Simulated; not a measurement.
**TaC: stress in a strained cell**

Aim: deform TaC (equal xx and yy strain of +1 %) and compute stress, forces and field gradients with LAPW, PAW and all-electron datasets made for the crystal.

Method: DFT LDA, scalar-relativistic.

## Step 1: The starting structure

The structure is cubic, space group Fm-3m (No. 225). Conventional cell: a = 4.454 Å, b = 4.454 Å, c = 4.454 Å, α = 90.00°, β = 90.00°, γ = 90.00°. Ta (site symmetry m-3m) is surrounded by 6 C at 2.23 Å. C (site symmetry m-3m) has 6 Ta at 2.23 Å as nearest neighbours.

As a file:

```cif
data_structure
_symmetry_space_group_name_H-M 'P 1'
_symmetry_Int_Tables_number 1
_cell_length_a 3.1495
_cell_length_b 3.1495
_cell_length_c 3.1495
_cell_angle_alpha 60.000
_cell_angle_beta 60.000
_cell_angle_gamma 60.000
_cell_volume 22.09
loop_
_atom_site_label
_atom_site_type_symbol
_atom_site_fract_x
_atom_site_fract_y
_atom_site_fract_z
_atom_site_occupancy
Ta1 Ta 0.00000 0.00000 0.00000 1
C1 C 0.50000 0.50000 0.50000 1
```

Atoms are numbered in the order of the input: Ta1, C2.

## Step 2: After the deformation

Space group Fm-3m before, I4/mmm after.

## Step 3: LAPW, all electrons

input.yaml

```yaml
crystal:
  lattice:
    - [0.0, 2.24927, 2.227]
    - [2.24927, 0.0, 2.227]
    - [2.24927, 2.24927, 0.0]
  atoms:
    - { symbol: Ta, position: [0.0, 0.0, 0.0] }
    - { symbol: C, position: [0.5, 0.5, 0.5] }
kpoints:
  mp_grid: { grid: [16, 16, 16] }
  band_path:
    path:
      - [0.0, 0.0, 0.0]
      - [0.0, 0.5, 0.5]
      - [0.25, 0.75, 0.5]
      - [0.0, 0.5, 0.0]
      - [0.0, 0.0, 0.0]
      - [0.5, 0.5, 0.0]
      - [0.3775125, 0.6224875, 0.0]
      - [-0.3775125, 0.3775125, 0.0]
      - [0.0, 0.0, 0.0]
    npoints: 5
scf:
  occupations: { method: fermi_dirac, width: 0.05 }
hamiltonian:
  xc: lda
  pseudopotentials: { kind: all_electron, lapw: { basis_error: 0.001 } }
output:
  forces: true
  stress: true
  eigenvalues: true
```

Command:

```sh
$ dft run input.yaml --threads 1 --pin off --max-ram 3072MiB --backend cpu --events-out ev --progress --plain --runs-dir out
```

Output, shortened:

```text
LAPW: plane waves up to 9.294 Å⁻¹, error target 1.0e-3 eV per atom; small_component_spin mean_spin; C in spheres of 0.915 Å, 6 of its electrons in bands, Dirac shells []; Ta in spheres of 1.312 Å, 43 of its electrons in bands, Dirac shells []
[...]
Pseudopotentials: kind: all_electron
Pseudopotential: Ta, LAPW, valence charge 43, Koelling and Harmon's equation, gaussian nucleus
Pseudopotential: C, LAPW, valence charge 6, Koelling and Harmon's equation, gaussian nucleus
Functional definition: SPW92
[...]
Crystal: 2 atoms, lattice volume = 22.534 Å³
Basis set: ecut = 329.13238285415537 eV, 323 PW (Γ), exchange–correlation at level 2
Bands: 30, of which v1, the nominal top of the filled ones, is band 25 counted from 1 (24 counted from 0)
Symmetry: 16 space group operations
Space group: I4/mmm (ITA 139), of the structure as read, at distance tolerance 2.8e-5 Å
k-points: 349 of 4096
[...]
SCF iter   1: F=—  HF=-425352.000471 eV  |F-HF|=—  |Δ(HF+E_count)|=         —  Δρ=1.38e-1  dr2=5.65e0  ethr=1.15e-2  ⟨swp⟩=2.0  Hψ=63199  notcnv=0
[...]
the basis was enlarged: its passes take 121.9 KiB over the memory plan, 1 of 1 planned eigensolver slots
[...]
SCF iter  10: F=-425349.914568 eV  HF=-425349.914568 eV  |F-HF|=2.96e-8  |Δ(HF+E_count)|=   1.03e-7  Δρ=1.09e-5  dr2=2.96e-8  ethr=9.40e-10  ⟨swp⟩=2.6  Hψ=31234  notcnv=0
[...]
NSCF: frozen V_eff on 41 k-points
SCF converged after 10 iterations
Free energy (F): -425349.914568 eV
[...]
E sigma→0 (E₀):  -425349.912838 eV
Entropy (-TS):   -0.003460 eV (-1.730 meV/atom)
Fermi energy:    24.239023 eV
[...]
--- Forces (eV/Å), atoms counted from 1 ---
  atom   1  Ta     0.00000000     0.00000000    -0.00000000
  atom   2  C      0.00000000     0.00000000     0.00000000
[...]
--- Stress (GPa, compression-positive) ---
      -17.394011       0.000000       0.000000
        0.000000     -17.394011       0.000000
        0.000000       0.000000     -11.295152
  P = ⅓ Tr σ = -15.3611 GPa (-153.611 kbar)
--- Band table (eV; the first three rows and the last of 349) ---
[...]
```

Wall time 87 s (1 thread of Intel Xeon Platinum 8488C (Sapphire Rapids), shared host); peak memory 1 GiB.

This run gives: pressure -15.36 GPa; no gap.

## Step 4: PAW on the default files

input.yaml

```yaml
crystal:
  lattice:
    - [0.0, 2.24927, 2.227]
    - [2.24927, 0.0, 2.227]
    - [2.24927, 2.24927, 0.0]
  atoms:
    - { symbol: Ta, position: [0.0, 0.0, 0.0] }
    - { symbol: C, position: [0.5, 0.5, 0.5] }
kpoints:
  mp_grid: { grid: [16, 16, 16] }
scf:
  occupations: { method: fermi_dirac, width: 0.05 }
hamiltonian:
  xc: lda
  pseudopotentials: { kind: paw }
output:
  forces: true
  stress: true
  eigenvalues: true
  efg: { contact_densities: true }
```

Command:

```sh
$ dft run input.yaml --threads 1 --pin off --max-ram 3072MiB --backend cpu --events-out ev --progress --plain --runs-dir out
```

Output, shortened:

```text
Ta: output.efg is read without spin–orbit coupling, which moves field gradients at and beside such atoms by some per cent and up to a factor of two; PAW files take it under magnetization.noncollinear and magnetization.spin_orbit
[...]
Pseudopotentials: kind: paw
Pseudopotential: Ta, paw, valence charge 13, recommended cutoff 420 eV (normal)
Pseudopotential: C, paw, valence charge 4, recommended cutoff 420 eV (normal)
[... 1 set-up line as earlier in the session ...]
[...]
Crystal: 2 atoms, lattice volume = 22.534 Å³
Basis set: ecut = 420 eV, 443 PW (Γ)
Bands: 13, of which v1, the nominal top of the filled ones, is band 9 counted from 1 (8 counted from 0)
[... 2 set-up lines as earlier in the session ...]
k-points: 349 of 4096
[...]
--- Forces (eV/Å), atoms counted from 1 ---
  atom   1  Ta    -0.00000000     0.00000000     0.00000000
  atom   2  C      0.00000000    -0.00000000    -0.00000000
[...]
--- Stress (GPa, compression-positive) ---
      -17.316136       0.000000       0.000000
        0.000000     -17.316136       0.000000
        0.000000       0.000000     -11.172590
  P = ⅓ Tr σ = -15.2683 GPa (-152.683 kbar)
--- PAW observables at the nuclei: V_zz in 10²¹ V/m², potentials from the cell's mean, atoms counted from 1 ---
  atom   1  Ta V_zz =    -4.953077   η = 0.0000   by run symmetry: allowed
            electrostatic potential = -14499.911658 V   contact ρ = 8123647.276403 e/Å³
  atom   2  C  V_zz =    -0.181734   η = 0.0000   by run symmetry: allowed
            electrostatic potential = -430.163628 V   contact ρ = 851.975141 e/Å³
--- Band table (eV; the first three rows and the last of 349) ---
  k-point 0: bands = ["-49.4980", "-15.7716", "-15.7716", "-15.7627", "4.7491", "17.8822", "17.8822", "17.9939", "18.7967", "18.7967", "18.8491", "19.7936", "19.9173"]
[...]
```

It took 8.2 s on 1 thread of Intel Xeon Platinum 8488C (Sapphire Rapids), shared host; peak memory 0.48 GiB.

Result: pressure -15.27 GPa; no gap; Vzz Ta1 -4.95 (η = 0.00), C2 -0.18 (η = 0.00) (10²¹ V/m²).

## Step 5: All-electron PAW on datasets made for the crystal

input.yaml, as its differences from that of step 4:

```diff
@@ -14,3 +14,3 @@
   xc: lda
-  pseudopotentials: { kind: paw }
+  pseudopotentials: { kind: all_electron, datasets: crystal }
 output:
```

Command:

```sh
$ dft run input.yaml --threads 1 --pin off --max-ram 3072MiB --backend cpu --events-out ev --progress --plain --runs-dir out
```

Output, shortened:

```text
[...]
band count auto-derived: 22 (N_el = 31.0; filled up to band 16; 20 by the electrons, moments and atoms)
Ta: output.efg is read without spin–orbit coupling, which moves field gradients at and beside such atoms by some per cent and up to a factor of two; PAW files take it under magnetization.noncollinear and magnetization.spin_orbit
[...]
[... 1 set-up line as earlier in the session ...]
Pseudopotential: Ta, paw, valence charge 27, recommended cutoff 460 eV (normal), Koelling and Harmon's equation, gaussian nucleus
Pseudopotential: C, paw, valence charge 4, recommended cutoff 460 eV (normal), Koelling and Harmon's equation, gaussian nucleus
[... 1 set-up line as earlier in the session ...]
[...]
Crystal: 2 atoms, lattice volume = 22.534 Å³
Basis set: ecut = 460 eV, 531 PW (Γ)
Bands: 22, of which v1, the nominal top of the filled ones, is band 16 counted from 1 (15 counted from 0)
[... 1 set-up line as earlier in the session ...]
[...]
  atom   1  Ta    -0.00000000    -0.00000000     0.00000000
  atom   2  C      0.00000000     0.00000000     0.00000000
[...]
--- Stress (GPa, compression-positive) ---
      -17.397260       0.000000       0.000000
        0.000000     -17.397260       0.000000
        0.000000       0.000000     -11.299860
  P = ⅓ Tr σ = -15.3648 GPa (-153.648 kbar)
--- PAW observables at the nuclei: V_zz in 10²¹ V/m², potentials from the cell's mean, atoms counted from 1 ---
  atom   1  Ta V_zz =    -4.722052   η = 0.0000   by run symmetry: allowed
            electrostatic potential = -14493.882222 V   contact ρ = 8119514.900796 e/Å³
  atom   2  C  V_zz =    -0.184066   η = 0.0000   by run symmetry: allowed
            electrostatic potential = -428.113282 V   contact ρ = 852.122367 e/Å³
--- Band table (eV; the first three rows and the last of 349) ---
  k-point 0: bands = ["-44.4842", "-10.7635", "-10.7635", "-10.7551", "3.6783", "3.6783", "3.6786", "3.6833", "3.7240", "3.7240", "3.7242", "9.7628", "22.8948", "22.8948", "23.0068", "23.8164", "23.8164", "23.8687", "24.8042", "24.9274"]
[...]
```

Run time: 52 s. Hardware: 1 thread of Intel Xeon Platinum 8488C (Sapphire Rapids), shared host; peak memory 1.1 GiB.

This run gives: pressure -15.36 GPa; no gap; Vzz Ta1 -4.72 (η = 0.00), C2 -0.18 (η = 0.00) (10²¹ V/m²).

## Step 6: Stress and forces compared

Stress (GPa, compression positive):

| method | xx | yy | zz | yz | xz | xy |
| --- | --- | --- | --- | --- | --- | --- |
| LAPW | -17.39 | -17.39 | -11.30 | 0.00 | 0.00 | 0.00 |
| PAW | -17.32 | -17.32 | -11.17 | 0.00 | 0.00 | 0.00 |
| crystal datasets | -17.40 | -17.40 | -11.30 | 0.00 | 0.00 | 0.00 |

| method | pressure (GPa) | Vzz Ta1 (10²¹ V/m²) | Vzz C2 (10²¹ V/m²) | SCF cycles, all passes |
| --- | --- | --- | --- | --- |
| LAPW | -15.36 | – | – | 10 |
| PAW | -15.27 | -4.95 | -0.18 | 6 |
| crystal datasets | -15.36 | -4.72 | -0.18 | 10 |

## Step 7: Outcome

```
                                 quantity                                                 value
                                 pressure  LAPW -15.36, PAW -15.27, crystal datasets -15.36 GPa
largest shear or deviatoric stress (LAPW)                                              4.07 GPa
```

The largest part of the stress beyond the pressure is 4.07 GPa in size, in the zz component; the atoms are carried along and not relaxed. No run of the undeformed cell stands beside it, so the pressure holds what the given cell had before the change. PAW: stress within 0.12 GPa of LAPW. Crystal datasets: stress within 0.01 GPa of LAPW. Spin-orbit coupling is left out, though the cell holds Ta; in elements this heavy it can shift bands and gaps by tenths of an eV.
